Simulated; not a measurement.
**HfO2: response to strain**

Aim: deform HfO2 (equal xx and yy strain of -1 %) and compute stress, forces and field gradients with LAPW, PAW and all-electron datasets made for the crystal.

Method: DFT LDA, scalar-relativistic.

## Step 1: The starting structure

Symmetry: Fm-3m, No. 225, cubic system. The conventional cell has a = 5.115 Å, b = 5.115 Å, c = 5.115 Å, α = 90.00°, β = 90.00°, γ = 90.00°. Hf (site symmetry m-3m) has 8 O at 2.21 Å in its first shell of neighbours. O (site symmetry -43m) has 4 Hf at 2.21 Å in its first shell of neighbours.

As a file:

```cif
data_structure
_symmetry_space_group_name_H-M 'Fm-3m'
_symmetry_Int_Tables_number 225
_cell_length_a 5.1150
_cell_length_b 5.1150
_cell_length_c 5.1150
_cell_angle_alpha 90.000
_cell_angle_beta 90.000
_cell_angle_gamma 90.000
_cell_volume 133.82
loop_
_atom_site_label
_atom_site_type_symbol
_atom_site_symmetry_multiplicity
_atom_site_Wyckoff_symbol
_atom_site_fract_x
_atom_site_fract_y
_atom_site_fract_z
_atom_site_occupancy
Hf1 Hf 4 a 0.00000 0.00000 0.00000 1
O1 O 8 c 0.25000 0.75000 0.75000 1
```

The file gives the conventional cell by its symmetry; the runs use the cell typed in the input.

Atoms are numbered in the order of the input: Hf1, O2, O3.

## Step 2: After the deformation

Space group Fm-3m before, I4/mmm after.

## Step 3: All-electron LAPW

input.yaml

```yaml
crystal:
  lattice:
    - [0.0, 2.531925, 2.5575]
    - [2.531925, 0.0, 2.5575]
    - [2.531925, 2.531925, 0.0]
  atoms:
    - { symbol: Hf, position: [0.0, 0.0, 0.0] }
    - { symbol: O, position: [0.25, 0.25, 0.25] }
    - { symbol: O, position: [0.75, 0.75, 0.75] }
kpoints:
  mp_grid: { grid: [8, 8, 8] }
  band_path:
    path:
      - [0.0, 0.0, 0.0]
      - [0.0, 0.5, 0.5]
      - [0.25, 0.75, 0.5]
      - [0.0, 0.5, 0.0]
      - [0.0, 0.0, 0.0]
      - [0.5, 0.5, 0.0]
      - [0.3725125, 0.6274875, 0.0]
      - [-0.3725125, 0.3725125, 0.0]
      - [0.0, 0.0, 0.0]
    npoints: 5
scf:
  occupations: { method: fermi_dirac, width: 0.01 }
hamiltonian:
  xc: lda
  pseudopotentials: { kind: all_electron, lapw: { basis_error: 0.001 } }
output:
  forces: true
  stress: true
  eigenvalues: true
```

On the command line:

```bash
dft run input.yaml --threads 1 --pin off --max-ram 4096MiB --backend cpu --events-out ev --progress --plain --runs-dir out
```

## Step 4: PAW with frozen cores

input.yaml

```yaml
crystal:
  lattice:
    - [0.0, 2.531925, 2.5575]
    - [2.531925, 0.0, 2.5575]
    - [2.531925, 2.531925, 0.0]
  atoms:
    - { symbol: Hf, position: [0.0, 0.0, 0.0] }
    - { symbol: O, position: [0.25, 0.25, 0.25] }
    - { symbol: O, position: [0.75, 0.75, 0.75] }
kpoints:
  mp_grid: { grid: [8, 8, 8] }
scf:
  occupations: { method: fermi_dirac, width: 0.01 }
hamiltonian:
  xc: lda
  pseudopotentials: { kind: paw }
output:
  forces: true
  stress: true
  eigenvalues: true
  efg: { contact_densities: true }
```

## Step 5: All-electron PAW on datasets made for the crystal

input.yaml, as its differences from that of step 4:

```diff
@@ -15,3 +15,3 @@
   xc: lda
-  pseudopotentials: { kind: paw }
+  pseudopotentials: { kind: all_electron, datasets: crystal }
 output:
```

(Steps that only read results are left out.)

**Question.** What will these runs give? Wanted: pressure; largest shear or deviatoric stress.

As calculated:

| quantity | value |
| --- | --- |
| pressure | LAPW -12.03, PAW -12.13, crystal datasets -12.03 GPa |
| largest shear or deviatoric stress (LAPW) | 3.08 GPa |

In words: The largest part of the stress beyond the pressure is 3.08 GPa in size, in the zz component; the atoms are carried along and not relaxed. No run of the undeformed cell stands beside it, so pressure and stress hold what the given cell had before the change, as far as its symmetry allows. PAW: stress within 0.11 GPa of LAPW. Crystal datasets: stress within 0.01 GPa of LAPW. Spin-orbit coupling is left out, though the cell holds Hf; in elements this heavy it can shift bands and gaps by tenths of an eV.

The gaps are Kohn-Sham values of a semilocal functional, not quasiparticle or optical gaps. Such gaps usually fall short of the measured ones.

Timing: 3 timed runs behind this (inputs of 3 atoms) took 3.5 to 31 s of wall time each, on one thread of Arm Neoverse V2. The hosts were shared, and the program was a development build.
